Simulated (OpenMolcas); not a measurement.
# Ni²⁺ among point charges: CASSCF and CASPT2 levels and susceptibility

Aim: the splitting of the states of Ni²⁺ in the field of 2 point charges, its lowest levels with spin-orbit coupling and its magnetic susceptibility.

Method: state-averaged CASSCF and CASPT2, spin-orbit coupling by RASSI with atomic mean-field integrals. Code: OpenMolcas 26.06.

### 1 Starting point

* Species: Ni²⁺ (nickel, Z = 28, 26 electrons)
* Basis: ANO-RCC-VDZP [5s4p2d1f], 34 functions
* Scalar Hamiltonian: DKH2, point nucleus
* Inactive shells: 1s 2s 2p 3s 3p
* Active space: 8 electrons in 5 orbitals (3d)
* Some configurations of this space: 3d8
* Orbitals: optimised for each spin and parity, averaged over all roots

Outer shells as boxes (Hund's rule):

3d8
```
3d [↑↓][↑↓][↑↓][↑ ][↑ ]
```

The ion sits among 2 point charges of -3 e arranged as a linear pair (D∞h), 2 Å from the ion.

The work runs as a chain of OpenMolcas steps in one folder; each step below is one input file. Labels, J, g values, rates, χT and fits are worked out afterwards by a script from the matrices that RASSI stores. The input lists half of the charges; inversion (Group=XYZ) makes the rest.

### 2 One- and two-electron integrals

The input, a.inp:

```
&GATEWAY
Coord
1

Ni 0.0 0.0 0.0
Basis=ANO-RCC-VDZP
Group=XYZ
NoMove
AngMom=0.0 0.0 0.0
AMFI
XField
1 Angstrom 0
0.000000 0.000000 2.000000 -3.000000
&SEWARD
```

Started as:

```bash
> OMP_NUM_THREADS=1 MOLCAS_MEM=1689 MOLCAS_PROJECT=a pymolcas a.inp > a.log
```

Log:

```text
Basis set label: NI.ANO-RCC...5S4P2D1F.

      Electronic valence basis set:
      ------------------
      Associated Effective Charge  28.000000 au
      Associated Actual Charge     28.000000 au
      Nuclear Model: Point charge

      Shell  nPrim  nBasis  Cartesian Spherical Contaminant
         s      21       5        X
         p      15       4        X
         d      10       2                 X
         f       6       1                 X
                  Relativistic Douglas-Kroll-Hess integrals:
                    - DKH order of Hamiltonian: 2
                    - DKH order of Properties : 0
                  Atomic mean-field integrals
```

### 3 CASSCF: triplets of even parity, 10 roots

The input, a.inp:

```
&RASSCF
FileOrb=start.orb
Symmetry=1
Spin=3
nActEl=8 0 0
Inactive=3 6
Ras2=5 0
CIRoot=10 10 1
SDav=10
CIMx=300
Iter=120 100
PrWF=0.3
OrbListing=Nothing
MaxOrb=0
>>> COPY $Project.JobIph JOB001
```

start.orb holds the contracted functions of the basis, ordered by shell, or the orbitals of the step before.

Log (excerpt; [...] marks lines left out):

```text
[...]
      Number of active orbitals                  5
[...]
      Spin quantum number                      1.0
[...]
      Active orbitals                            5   0
[...]
      Number of CSFs                            10
      Number of root(s) required                10
[...]
      Convergence after 12 iterations
[...]
      Natural orbitals and occupation numbers for root  1
      sym 1:   1.954681   1.045319   2.000000   1.045319   1.954681
      Natural orbitals and occupation numbers for root  2
      sym 1:   1.130921   1.869079   1.869079   1.130921   2.000000
      Natural orbitals and occupation numbers for root  3
      sym 1:   2.000000   1.130921   1.130921   1.869079   1.869079
::    RASSCF root number  1 Total energy:  -1521.42764362
::    RASSCF root number  2 Total energy:  -1521.42287459
::    RASSCF root number  3 Total energy:  -1521.42287459
[...]
::    RASSCF root number  7 Total energy:  -1521.38681962
::    RASSCF root number  8 Total energy:  -1521.32640475
::    RASSCF root number  9 Total energy:  -1521.32640475
::    RASSCF root number 10 Total energy:  -1521.25863192
```

### 4 CASSCF: singlets of even parity, 15 roots

The input, a.inp:

```
&RASSCF
FileOrb=start.orb
Symmetry=1
Spin=1
nActEl=8 0 0
Inactive=3 6
Ras2=5 0
CIRoot=15 15 1
SDav=15
CIMx=300
Iter=120 100
PrWF=0.3
OrbListing=Nothing
MaxOrb=0
>>> COPY $Project.JobIph JOB002
```

Log (excerpt; [...] marks lines left out):

```text
[...]
      Number of active orbitals                  5
[...]
      Spin quantum number                      0.0
[...]
      Active orbitals                            5   0
[...]
      Number of CSFs                            15
      Number of root(s) required                15
[...]
      Convergence after  8 iterations
[...]
      Natural orbitals and occupation numbers for root  1
      sym 1:   1.934810   1.969321   0.191736   1.969321   1.934810
      Natural orbitals and occupation numbers for root  2
      sym 1:   2.000000   1.217731   1.782269   1.217731   1.782269
      Natural orbitals and occupation numbers for root  3
      sym 1:   1.782269   1.217731   1.782269   1.217731   2.000000
::    RASSCF root number  1 Total energy:  -1521.35433420
::    RASSCF root number  2 Total energy:  -1521.34986545
::    RASSCF root number  3 Total energy:  -1521.34986545
[...]
::    RASSCF root number 12 Total energy:  -1521.27361245
::    RASSCF root number 13 Total energy:  -1521.22516729
::    RASSCF root number 14 Total energy:  -1521.22516729
::    RASSCF root number 15 Total energy:  -1521.11129395
```

### 5 RASSI: spin-orbit coupling between the states

The input, a.inp:

```
&RASSI
NrOfJobIphs=2 10 15
1 2 3 4 5 6 7 8 9 10
1 2 3 4 5 6 7 8 9 10 11 12 13 14 15
IphNames
JOB001
JOB002
EJob
SpinOrbit
DIPRint=1.0
SOCoupling=1000.0
Subsets=2
Property=9
'ANGMOM' 1 'ANGMOM' 2 'ANGMOM' 3 'MLTPL  1' 1 'MLTPL  1' 2 'MLTPL  1' 3
'AMFI' 1 'AMFI' 2 'AMFI' 3
SOProperty=3
'ANGMOM' 1 'ANGMOM' 2 'ANGMOM' 3
```

Log:

```text
SPIN-FREE ENERGIES:
  (Shifted by EMIN (a.u.) =      -1521.4276436198)

 SF State       Relative EMIN(au)   Rel lowest level(eV)    D:o, cm**(-1)      L_eff

     1             0.0000000000        0.0000000000              0.0000         2.9
     2             0.0047690292        0.1297718945           1046.6809         2.8
     3             0.0047690292        0.1297718945           1046.6809         2.8
     4             0.0309700434        0.8427378121           6797.1389         3.0
     5             0.0309700434        0.8427378121           6797.1389         3.0
     6             0.0408240035        1.1108777277           8959.8331         3.0
     7             0.0408240035        1.1108777277           8959.8331         3.0
    11             0.0733094201        1.9948509470          16089.5580         3.2
    12             0.0777781656        2.1164517062          17070.3342         2.3
    13             0.0777781656        2.1164517062          17070.3342         2.3
    14             0.0800954904        2.1795093249          17578.9282         3.2
    15             0.0800954904        2.1795093249          17578.9282         3.2
     8             0.1012388690        2.7548499663          22219.3634         1.3
     9             0.1012388690        2.7548499663          22219.3634         1.3
    16             0.1196739754        3.2564947675          26265.4016         2.9
    17             0.1236947460        3.3659055091          27147.8588         3.0
    18             0.1236947460        3.3659055091          27147.8588         3.0
    19             0.1269076239        3.4533323712          27853.0040         3.7
    20             0.1269076239        3.4533323712          27853.0040         3.7
    21             0.1540311665        4.1914015642          33805.9335         4.0
    22             0.1540311665        4.1914015642          33805.9335         4.0
    10             0.1690116983        4.5990426025          37093.7802         1.2
    23             0.2024763261        5.5096615160          44438.4170         4.0
    24             0.2024763261        5.5096615160          44438.4170         4.0
    25             0.3163496702        8.6083130654          69430.7273         0.3
     Dipole printing threshold changed to   1.00000000E+00
Eigenvalues of complex Hamiltonian:
   -----------------------------------
  (Shifted by EMIN (a.u.) =      -1521.4276436198)

 SO State       Relative EMIN(au)   Rel lowest level(eV)    D:o, cm**(-1)     J-value

     1            -0.0029710561        0.0000000000              0.0000         3.8
     2            -0.0021431635        0.0225281061            181.7014         3.5
     3            -0.0021431635        0.0225281061            181.7014         3.5
     4             0.0026885401        0.1540054588           1242.1378         2.9
     5             0.0026885401        0.1540054588           1242.1378         2.9
     6             0.0063290510        0.2530688063           2041.1376         2.8
     7             0.0063584821        0.2538696670           2047.5970         2.5
     8             0.0063584821        0.2538696670           2047.5970         2.5
     9             0.0088239297        0.3209579140           2588.7002         1.9
    10             0.0273381512        0.8247555451           6652.1021         2.7
    11             0.0273381512        0.8247555451           6652.1021         2.7
    12             0.0307538724        0.9177020550           7401.7662         2.7
    13             0.0307538724        0.9177020550           7401.7662         2.7
    14             0.0341055905        1.0089069505           8137.3833         2.3
    15             0.0341055905        1.0089069505           8137.3833         2.3
    16             0.0361321007        1.0640511017           8582.1509         1.5
    17             0.0361321007        1.0640511017           8582.1509         1.5
    18             0.0413659372        1.2064710498           9730.8453         1.5
    19             0.0413659372        1.2064710498           9730.8453         1.5
    20             0.0453718653        1.3154779057          10610.0448         1.3
    21             0.0453718653        1.3154779057          10610.0448         1.3
    22             0.0735382392        2.0819239858          16791.8494         3.2
    23             0.0779871605        2.2029853019          17768.2747         1.5
    24             0.0779871605        2.2029853018          17768.2747         1.5
    25             0.0801442098        2.2616816037          18241.6923         3.0
    26             0.0801442098        2.2616816037          18241.6923         3.0
    27             0.1001372046        2.8057187057          22629.6475         1.4
    28             0.1001372046        2.8057187058          22629.6475         1.4
    29             0.1008973214        2.8264025395          22796.4739         1.7
    30             0.1008973214        2.8264025395          22796.4739         1.7
    31             0.1021696435        2.8610241873          23075.7163         1.5
    32             0.1026950918        2.8753223628          23191.0389         1.3
    33             0.1200718891        3.3481691060          27004.8050         2.9
    34             0.1242492795        3.4618416911          27921.6363         2.8
    35             0.1242492795        3.4618416911          27921.6363         2.8
    36             0.1271663750        3.5412199025          28561.8647         3.2
    37             0.1271663750        3.5412199025          28561.8647         3.2
    38             0.1541048803        4.2742539736          34474.1832         2.8
    39             0.1541048803        4.2742539736          34474.1832         2.8
    40             0.1690688300        4.6814437904          37758.3906         1.7
    41             0.1691844008        4.6845886325          37783.7554         1.4
Weights of the five most important spin-orbit-free states for each spin-orbit state.

 SO State  Total energy (au)           Spin-free states, spin, and weights
 -------------------------------------------------------------------------------------------------------
    1        -0.002971       1 1.0  0.7574    3 1.0  0.1206    2 1.0  0.1206   11 0.0  0.0010   16 0.0  0.0002
    2        -0.002143       1 1.0  0.7617    3 1.0  0.1571    2 1.0  0.0776   15 0.0  0.0014    5 1.0  0.0011
    3        -0.002143       1 1.0  0.7617    2 1.0  0.1571    3 1.0  0.0776   14 0.0  0.0014    4 1.0  0.0011
    4         0.002689       3 1.0  0.4924    2 1.0  0.4924    4 1.0  0.0073    5 1.0  0.0060   13 0.0  0.0008
    5         0.002689       3 1.0  0.4924    2 1.0  0.4924    5 1.0  0.0073    4 1.0  0.0060   12 0.0  0.0008
    6         0.006329       2 1.0  0.5000    3 1.0  0.5000    9 1.0  0.0000    8 1.0  0.0000    1 1.0  0.0000
    7         0.006358       3 1.0  0.7523    1 1.0  0.2368    5 1.0  0.0051    4 1.0  0.0051   18 0.0  0.0004
    8         0.006358       2 1.0  0.7523    1 1.0  0.2368    4 1.0  0.0051    5 1.0  0.0051   17 0.0  0.0004
    9         0.008824       2 1.0  0.3769    3 1.0  0.3769    1 1.0  0.2415   11 0.0  0.0035   16 0.0  0.0011
   10         0.027338       4 1.0  0.4799    5 1.0  0.4799    7 1.0  0.0199    6 1.0  0.0199   21 0.0  0.0003
   11         0.027338       4 1.0  0.4799    5 1.0  0.4799    6 1.0  0.0199    7 1.0  0.0199   22 0.0  0.0003
   12         0.030754       5 1.0  0.9556    6 1.0  0.0148    7 1.0  0.0148    3 1.0  0.0066    2 1.0  0.0066
```

Time for these steps: 4.7 s (1 thread of Arm Neoverse V2, shared host).

States without spin-orbit coupling:

| state | degeneracy | E (cm-1) | free-ion L (%) |
| --- | --- | --- | --- |
| 3Sigma | 1 | 0 | F (93) |
| 3Pi | 2 | 1047 | F (88) |
| 3Delta | 2 | 6797 | F (100) |
| 3Phi | 2 | 8960 | F (100) |
| 1Sigma | 1 | 16090 | G (56) |
| 1Delta | 2 | 17070 | D (87) |
| 1Pi | 2 | 17579 | G (55) |
| 3Pi | 2 | 22219 | P (88) |
| 1Sigma | 1 | 26265 | D (52) |
| 1Pi | 2 | 27148 | D (55) |
| 1Delta | 2 | 27853 | G (87) |
| 1Phi | 2 | 33806 | G (100) |
| 3Sigma | 1 | 37094 | P (93) |
| 1Gamma | 2 | 44438 | G (100) |
| 1Sigma | 1 | 69431 | S (94) |

With spin-orbit coupling:

```tsv
E (cm-1)	Degeneracy	2S+1	g
0.0	1	3	
181.7	2	3	0.00 0.00 3.52
1242	2	3	0.00 0.00 5.97
2041	1	3	
2048	2	3	0.00 0.00 2.45
2589	1	3	
6652	2	3	0.00 0.00 7.92
7402	2	3	0.00 0.00 3.97
8137	2	3	0.00 0.00 0.03
8582	2	3	0.00 0.00 10.00
9731	2	3	0.00 0.00 6.08
10610	2	3	0.00 0.00 2.09
16792	1	1	
17768	2	1	0.00 0.00 4.02
18242	2	1	0.00 0.00 2.00
22630	2	3	0.00 0.00 5.95
22796	2	3	0.00 0.00 2.00
23076	1	3	
23191	1	3	
27005	1	1	
27922	2	1	0.00 0.00 2.00
28562	2	1	0.00 0.00 4.01
34474	2	1	0.00 0.00 6.00
37758	1	3
```

Principal g values are given for doublets only; a zero marks a field direction without first-order Zeeman splitting.

Powder χT (cm³ K/mol): 0.05 at 2 K, 0.12 at 5 K, 0.24 at 10 K, 0.49 at 20 K, 1.21 at 50 K, 2.05 at 100 K, 2.41 at 150 K, 2.57 at 200 K, 2.66 at 250 K, 2.73 at 300 K.

Orbitals of the lowest block (energies include the constant potential of the surroundings):

| shell | space | energy (hartree) | mean occupation | ⟨r²⟩ (bohr²) |
| --- | --- | --- | --- | --- |
| 1s | inactive | -307.9644 | 2.000 | 0.00389 |
| 2s | inactive | -37.8177 | 2.000 | 0.0700 |
| 2p | inactive | -32.2813 | 6.000 | 0.0566 |
| 3s | inactive | -4.2166 | 2.000 | 0.633 |
| 3p | inactive | -2.5201 | 6.000 | 0.716 |
| 3d | RAS2 |  | 8.000 | 1.36 |

[end of part 1 of 2]
